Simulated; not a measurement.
**The series with 81 electrons, Tl to Am¹⁴⁺**

Aim: how levels and radii change as the nucleus grows at a fixed number of electrons, all in [Hg] 6p1.

The numbers are computed with a radial shooting solver on a logarithmic mesh, Libxc functionals (Dirac Kohn-Sham, BLYP, spin-unpolarised, spherical densities, point nucleus; open shells fill j = l - 1/2 first), except any that are marked as measured or tabulated.

## (1) The atom as given

```
electrons     : 81
ions          : Tl, Pb⁺, Bi²⁺, Po³⁺, At⁴⁺, Rn⁵⁺, Fr⁶⁺, Ra⁷⁺, Ac⁸⁺, Th⁹⁺, Pa¹⁰⁺, U¹¹⁺, Np¹²⁺, Pu¹³⁺, Am¹⁴⁺
configuration : [Hg] 6p1
```

## (2) Tl

Settings of this run:

```text
Z 81
configuration [Hg] 6p1
relativity Dirac
functional b88,lyp
spin unpolarised
j_filling energy
nucleus point
c 137.035999084
```

The run is started by

```
> python run_ks.py task.json out
```

This one command runs every case of the session in turn.

## (3) Pb⁺

Input: that of step 2 with these lines changed.

```diff
@@ -1,3 +1,3 @@
-Z 81
-configuration [Hg] 6p1
+Z 82
+configuration [Hg] 6p1 7s0 5f0
 relativity Dirac
```

## (4) Bi²⁺

Input: that of step 3 with these lines changed.

```diff
@@ -1,2 +1,2 @@
-Z 82
+Z 83
 configuration [Hg] 6p1 7s0 5f0
```

## (5) Po³⁺

Input: that of step 4 with these lines changed.

```diff
@@ -1,2 +1,2 @@
-Z 83
+Z 84
 configuration [Hg] 6p1 7s0 5f0
```

## (6) At⁴⁺

Input: that of step 5 with these lines changed.

```diff
@@ -1,2 +1,2 @@
-Z 84
+Z 85
 configuration [Hg] 6p1 7s0 5f0
```

## (7) Rn⁵⁺

Input: that of step 6 with these lines changed.

```diff
@@ -1,2 +1,2 @@
-Z 85
+Z 86
 configuration [Hg] 6p1 7s0 5f0
```

## (8) Fr⁶⁺

Input: that of step 7 with these lines changed.

```diff
@@ -1,2 +1,2 @@
-Z 86
+Z 87
 configuration [Hg] 6p1 7s0 5f0
```

## (9) Ra⁷⁺

Input: that of step 8 with these lines changed.

```diff
@@ -1,2 +1,2 @@
-Z 87
+Z 88
 configuration [Hg] 6p1 7s0 5f0
```

## (10) Ac⁸⁺

Input: that of step 9 with these lines changed.

```diff
@@ -1,2 +1,2 @@
-Z 88
+Z 89
 configuration [Hg] 6p1 7s0 5f0
```

## (11) Th⁹⁺

Input: that of step 10 with these lines changed.

```diff
@@ -1,2 +1,2 @@
-Z 89
+Z 90
 configuration [Hg] 6p1 7s0 5f0
```

## (12) Pa¹⁰⁺

Input: that of step 11 with these lines changed.

```diff
@@ -1,2 +1,2 @@
-Z 90
+Z 91
 configuration [Hg] 6p1 7s0 5f0
```

## (13) U¹¹⁺

Input: that of step 12 with these lines changed.

```diff
@@ -1,2 +1,2 @@
-Z 91
+Z 92
 configuration [Hg] 6p1 7s0 5f0
```

## (14) Np¹²⁺

Input: that of step 13 with these lines changed.

```diff
@@ -1,2 +1,2 @@
-Z 92
+Z 93
 configuration [Hg] 6p1 7s0 5f0
```

## (15) Pu¹³⁺

Input: that of step 14 with these lines changed.

```diff
@@ -1,2 +1,2 @@
-Z 93
+Z 94
 configuration [Hg] 6p1 7s0 5f0
```

## (16) Am¹⁴⁺

Input: that of step 15 with these lines changed.

```diff
@@ -1,2 +1,2 @@
-Z 94
+Z 95
 configuration [Hg] 6p1 7s0 5f0
```

Q: Predict the outcome of this session. Wanted: for each run, ion; E; ε(5d3/2); ε(5d5/2); ε(6s1/2); ε(6p1/2); ε(6p3/2, empty); <r>(6p1/2).

The runs gave:

```
  ion  E (hartree)  ε(5d3/2) (eV)  ε(5d5/2) (eV)  ε(6s1/2) (eV)  ε(6p1/2) (eV)  ε(6p3/2, empty) (eV)  <r>(6p1/2) (bohr)
   Tl  -20289.9523        -16.056        -13.863         -9.056         -2.814                -1.837              3.485
  Pb⁺  -20929.4528        -29.654        -27.064        -18.784        -10.928                -9.133              2.798
 Bi²⁺  -21581.7763        -45.538        -42.516        -30.259        -20.900               -18.248              2.454
 Po³⁺  -22247.0509        -63.309        -59.819        -43.172        -32.367               -28.786              2.222
 At⁴⁺  -22925.4226        -82.775        -78.783        -57.387        -45.171               -40.576              2.048
 Rn⁵⁺  -23617.0506        -103.82        -99.288        -72.824        -59.217               -53.519              1.909
 Fr⁶⁺  -24322.1065        -126.37        -121.26        -89.431        -74.447               -67.549              1.794
 Ra⁷⁺  -25040.7737        -150.35        -144.62        -107.17        -90.818               -82.619              1.696
 Ac⁸⁺  -25773.2470        -175.73        -169.35        -126.02        -108.30               -98.693              1.611
 Th⁹⁺  -26519.7333        -202.48        -195.39        -145.96        -126.87               -115.74              1.536
Pa¹⁰⁺  -27280.4517        -230.56        -222.73        -166.97        -146.52               -133.75              1.470
 U¹¹⁺  -28055.6343        -259.96        -251.33        -189.05        -167.24               -152.69              1.409
Np¹²⁺  -28845.5265        -290.65        -281.18        -212.19        -189.00               -172.55              1.355
Pu¹³⁺  -29650.3884        -322.62        -312.27        -236.40        -211.82               -193.32              1.305
Am¹⁴⁺  -30470.4956        -355.87        -344.57        -261.66        -235.70               -215.00              1.259
```

Between Tl and Am¹⁴⁺, 6p1/2 binds 83.7 times more strongly and its mean radius falls by a factor 2.77. The order of these tabulated levels, which need not hold every outer shell, does not change along the series. The configuration is held, so it need not be the ground state of every ion.

Cost: 15 timed runs behind this took 0.18 to 2.8 s of wall time each (median 0.19 s), on one thread of Arm Neoverse V2. The hosts were shared with other jobs, which can slow a run.
